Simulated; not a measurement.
**TiCo: varying the input**

The task: vary one input for TiCo at random, run each variation, and where one fails, undo its changes one group at a time.

Method: DFT PBE, scalar-relativistic, plane waves, PAW for the reference; the trials change it, as their inputs show.

13 further runs of the same task are left out: 1 for a known fault of the program, 3 that didn't finish, 9 set aside as unsound or not needed.

## 1. The system as given

The structure is cubic, space group Pm-3m (No. 221). The conventional cell has a = 2.986 Å, b = 2.986 Å, c = 2.986 Å, α = 90.00°, β = 90.00°, γ = 90.00°. Around Ti (site symmetry m-3m) lie 8 Co at 2.59 Å. Co (site symmetry m-3m) has 8 Ti at 2.59 Å as nearest neighbours.

Coordinates:

```xyz
2
Lattice="2.9861 0.0000 0.0000 0.0000 2.9861 0.0000 0.0000 0.0000 2.9861" Properties=species:S:1:pos:R:3 pbc="T T T"
Ti    0.0000    0.0000    0.0000
Co    1.4931    1.4931    1.4931
```

The structure comes from the Materials Project (structure only); it is used as listed.

## 2. The reference input

Contents of input.yaml:

```yaml
crystal:
  lattice:
    - [2.98611099, 0.0, 0.0]
    - [0.0, 2.98611099, 0.0]
    - [0.0, 0.0, 2.98611099]
  atoms:
    - { symbol: Ti, position: [0.0, 0.0, 0.0], spin: -1.0 }
    - { symbol: Co, position: [0.5, 0.5, 0.5], spin: 3.0 }
basis:
  ecutwfc: 420
kpoints:
  mp_grid: { grid: [6, 6, 6] }
hamiltonian:
  xc: pbe
scf:
  occupations: { method: gaussian, width: 0.1 }
  lower_state_search: "off"
output:
  forces: true
  stress: true
  eigenvalues: true
  populations: true
magnetization:
  spin_polarized: true
```

It was run beforehand and gave: -3813.3040 eV/atom at zero smearing, pressure -1.88 GPa, largest force 0.000 eV/Å, no gap on the mesh, site moments Ti -0.09, Co +0.54 μB, in 27 SCF cycles and 1.8 s.

The inputs are trials, many of them unsound on purpose. Their numbers show the effect of the settings and aren't properties of the material. Energies are extrapolated to zero smearing. Many trials also carry a cap on SCF cycles, which stays when other changes are undone.

## 3. Trial 1

Contents of input.yaml:

```yaml
crystal:
  lattice:
    - [2.98611099, 0.0, 0.0]
    - [0.0, 2.98611099, 0.0]
    - [0.0, 0.0, 2.98611099]
  atoms:
    - { symbol: Ti, position: [0.0, 0.0, 0.0] }
    - { symbol: Co, position: [0.5, 0.5, 0.5] }
basis:
  ecutwfc: 190
kpoints:
  mp_grid: { grid: [1, 1, 1] }
hamiltonian:
  xc: pbe
scf:
  occupations: { method: gaussian, width: 0.1 }
  n_extra_bands: 3
output:
  forces: true
  stress: true
  eigenvalues: true
```

Run with:

```bash
$ dft run input.yaml --threads 1 --pin off --max-ram 1331MiB --backend cpu --events-out ev --progress --plain --runs-dir out
```

The program printed (excerpt; [...] marks lines left out):

```text
Warning: basis.ecutwfc = 190 eV is below the records' recommended 420 eV, and the density's cutoff is lower with it unless basis.ecutrho_ratio is high enough to keep the records' density cutoff: compare with a run at a higher cutoff
Warning: RAYON_NUM_THREADS=1 ignored (pool sized by the plan → 1); use --threads N
scf.n_extra_bands = 3 over 15 filled bands (N_el = 29.0): the run solves 18 bands
[...]
Pseudopotentials: kind: paw
Pseudopotential: Ti, paw, valence charge 12, recommended cutoff 420 eV (normal), Ti.paw
Pseudopotential: Co, paw, valence charge 17, recommended cutoff 420 eV (normal), Co.paw
Functional definition: PBE
[...]
Crystal: 2 atoms, lattice volume = 26.627 Å³
Basis set: ecut = 190 eV, 171 PW (Γ), exchange–correlation on 30×30×30 points (8 copies of the dense FFT grid, shifted against one another)
Bands: 18, of which v1, the nominal top of the filled ones, is band 15 counted from 1 (14 counted from 0)
Symmetry: 48 space group operations
Space group: Pm-3m (ITA 221), of the structure as read, at distance tolerance 3.0e-5 Å
k-points: 1
[...]
SCF iter   1: F=—  HF=-7608.010655 eV  |F-HF|=—  |Δ(HF+E_count)|=         —  Δρ=1.99e-1  dr2=2.80e0  ethr=1.77e-3  ⟨swp⟩=2.0  Hψ=60  notcnv=0
[...]
SCF iter   9: F=-7605.618995 eV  HF=-7605.618995 eV  |F-HF|=3.03e-8  |Δ(HF+E_count)|=   3.65e-8  Δρ=1.85e-5  dr2=4.54e-8  ethr=3.45e-10  ⟨swp⟩=2.0  Hψ=54  notcnv=0
[...]
SCF converged after 9 iterations
Free energy (F): -7605.618995 eV
[...]
E sigma→0 (E₀):  -7605.574055 eV
Entropy (-TS):   -0.089881 eV (-44.940 meV/atom)
Fermi energy:    16.674241 eV
[...]
--- Forces (eV/Å), atoms counted from 1 ---
  atom   1  Ti    -0.00000000     0.00000000     0.00000000
  atom   2  Co    -0.00000000    -0.00000000     0.00000000
[...]
--- Stress (GPa, compression-positive) ---
       24.101998      -0.000000       0.000000
       -0.000000      24.101998       0.000000
        0.000000       0.000000      24.101998
  P = ⅓ Tr σ = 24.1020 GPa (241.020 kbar)
--- Band table (eV) ---
  k-point 0: bands = ["-78.4785", "-42.9314", "-42.9314", "-42.9314", "-42.7079", "-18.1133", "-18.1133", "-18.1133", "9.1670", "12.7118", "12.7118", "15.9839", "15.9839", "15.9839", "16.7219", "16.7219", "18.9192", "18.9192"]
```

It took 0.27 s on 1 thread of an x86-64 CPU, shared host; peak memory 0.32 GiB.

The run converges in 9 SCF iterations on 1 irreducible k-points: energy 10.52 eV per atom above the reference, pressure 24.10 GPa, no gap on the mesh. It warns that the cutoff lies under the recommended one.

## 4. Trial 2

Contents of input.yaml:

```yaml
crystal:
  lattice:
    - [2.98611099, 0.0, 0.0]
    - [0.0, 2.98611099, 0.0]
    - [0.0, 0.0, 2.98611099]
  atoms:
    - { symbol: Ti, position: [0.0, 0.0, 0.0] }
    - { symbol: Co, position: [0.5, 0.5, 0.5] }
basis:
  ecutwfc: 490
kpoints:
  mp_grid: { grid: [6, 6, 6] }
hamiltonian:
  xc: pbe
scf:
  occupations: { method: tetrahedron }
output:
  forces: true
  stress: true
  eigenvalues: true
relax:
  adjacent_minimum: "off"
  f_tol: 0.04
  max_steps: 30
```

Run with:

```bash
$ dft run input.yaml --threads 1 --pin off --max-ram 1331MiB --backend cpu --events-out ev --progress --plain --runs-dir out
```

The program printed (excerpt; [...] marks lines left out):

```text
Warning: relax: with tetrahedron occupations the Hellmann–Feynman forces and the energy need not agree along the walk (scf.occupations.method in the input reference, under Limitations); prefer a smearing scheme for the relaxation and re-run the relaxed geometry with tetrahedron [...]
Warning: output.forces, output.stress, relax.cell or npt_langevin: where a Kohn–Sham band that disperses or a degenerate level is filled in part under the method tetrahedron, the forces or the stress that this run publishes need not agree with its energy (scf.occupations.method in the [...]
Warning: output.stress: scf.convergence.dr2_threshold = 1e-7 eV (the SCF's general default) is looser than the 2e-10 eV advised for a printed stress (1e-10 eV for each atom of the cell: 2). What an SCF threshold leaves in a stress goes as its square root, and in the free energy as the [...]
Warning: RAYON_NUM_THREADS=1 ignored (pool sized by the plan → 1); use --threads N
[...]
Pseudopotentials: kind: paw
Pseudopotential: Ti, paw, valence charge 12, recommended cutoff 420 eV (normal), Ti.paw
Pseudopotential: Co, paw, valence charge 17, recommended cutoff 420 eV (normal), Co.paw
Functional definition: PBE
[...]
Crystal: 2 atoms, lattice volume = 26.627 Å³
[...]
relax step   1: F+E_penalty+E_count = -7626.59296412 eV  Δ(F+E_penalty+E_count) = +0.000e0 eV  max|allowed force component| = 9.749e-29 eV/Å  Δτ_max = 0.0000 Å  (8 SCF iters, accepted)
SCF converged after 8 iterations
Stability not checked: this state was not tested for a lower state beside it, because cold or Methfessel-Paxton smearing, or corrected tetrahedra, fill the levels in a way that the test cannot read (fill_not_monotonic; see scf.lower_state_search)
Free energy (F): -7626.592964 eV
[...]
E sigma→0 (E₀):  -7626.592964 eV
Entropy (-TS):   -0.006399 eV (-3.200 meV/atom)
Fermi energy:    16.641278 eV
[...]
--- Forces (eV/Å), atoms counted from 1 ---
  atom   1  Ti    -0.00000000    -0.00000000    -0.00000000
  atom   2  Co     0.00000000    -0.00000000     0.00000000
[...]
--- Stress (GPa, compression-positive) ---
       -2.291351       0.000000       0.000000
        0.000000      -2.291351       0.000000
        0.000000       0.000000      -2.291351
  P = ⅓ Tr σ = -2.2914 GPa (-22.914 kbar)
--- Band table (eV; the first three rows and the last of 20) ---
  k-point 0: bands = ["-78.3519", "-41.6311", "-41.6311", "-41.6311", "-40.5800", "-16.6841", "-16.6841", "-16.6841", "8.9335", "12.8682", "12.8682", "15.1784", "15.1784", "15.1784", "17.3929", "17.3929", "19.3053", "19.3053", "19.3053"]
[...]
--- Relaxed structure (1 steps of the walk, 1 accepted, 0 SCFs on fresh bases) ---
  F+E_penalty+E_count = -7626.59296412 eV   max|allowed force component| = 9.749e-29 eV/Å
  atoms:
    - { symbol: Ti, position: [0.0, 0.0, 0.0] }
    - { symbol: Co, position: [0.5, 0.5, 0.5] }
```

Run time: 0.62 s. Hardware: 1 thread of an x86-64 CPU, shared host; peak memory 0.36 GiB.

The relaxation ends after 1 steps and 8 SCF iterations, 0.00 meV per atom under its start, at 13.31 Å³/atom: energy 7.56 meV per atom above the reference, pressure -2.29 GPa, no gap on the mesh. It warns that forces under tetrahedra are unreliable; that forces and stress under tetrahedra may miss the energy's slope.

## 5. Trial 3

Contents of input.yaml:

```yaml
crystal:
  lattice:
    - [2.98611099, 0.0, 0.0]
    - [0.0, 2.98611099, 0.0]
    - [0.0, 0.0, 2.98611099]
  atoms:
    - { symbol: Ti, position: [0.0, 0.0, 0.0] }
    - { symbol: Co, position: [0.5, 0.5, 0.5] }
basis:
  ecutwfc: 420
kpoints:
  mp_grid: { grid: [6, 6, 6] }
hamiltonian:
  xc: pbe
scf:
  occupations: { method: gaussian, width: 0.1 }
  n_extra_bands: 0
  max_iter: 40
output:
  forces: true
  stress: true
  eigenvalues: true
phonons:
  method: fd
```

Run with:

```bash
$ dft run input.yaml --threads 1 --pin off --max-ram 1331MiB --backend cpu --events-out ev --progress --plain --runs-dir out
```

The program printed:

```text
Error: invalid value for `phonons.supercell`: required by the finite-displacement method on a deck with neither qmesh nor qpoints — the diagonal repeat sets the real-space truncation of the force constants; set supercell: [n1, n2, n3], or qmesh: [n1, n2, n3] to solve the wavevectors of that mesh each in its own smallest supercell, or method: dfpt for the supercell-free response
```

Wall time 0.01 s (1 thread, shared host); peak memory 0.05 GiB.

The program refuses the input.

## 6. Trial 3, with the task set back

input.yaml: that of step 5 with these lines changed.

```diff
@@ -22,3 +22 @@
   eigenvalues: true
-phonons:
-  method: fd
```

Run with:

```bash
$ dft run input.yaml --threads 1 --pin off --max-ram 1331MiB --backend cpu --events-out ev --progress --plain --runs-dir out
```

The program printed:

```text
Error: inconsistent input (scf.n_extra_bands, scf.occupations.method): n_bands = 15 leaves no empty band above the 15 bands per channel that the deck's 29 electrons occupy, and the occupations search for the Fermi level (a smearing at a finite width, or tetrahedra): a level found among occupied bands alone can fill a metal as an insulator; raise scf.n_extra_bands until at least 16 bands are solved (omitted, it auto-derives to 19) (see scf.n_extra_bands in the input reference)
```

Wall time 0.05 s (1 thread, shared host); peak memory 0.1 GiB.

The program refuses the input.

(Part 1 of 2 ends here.)
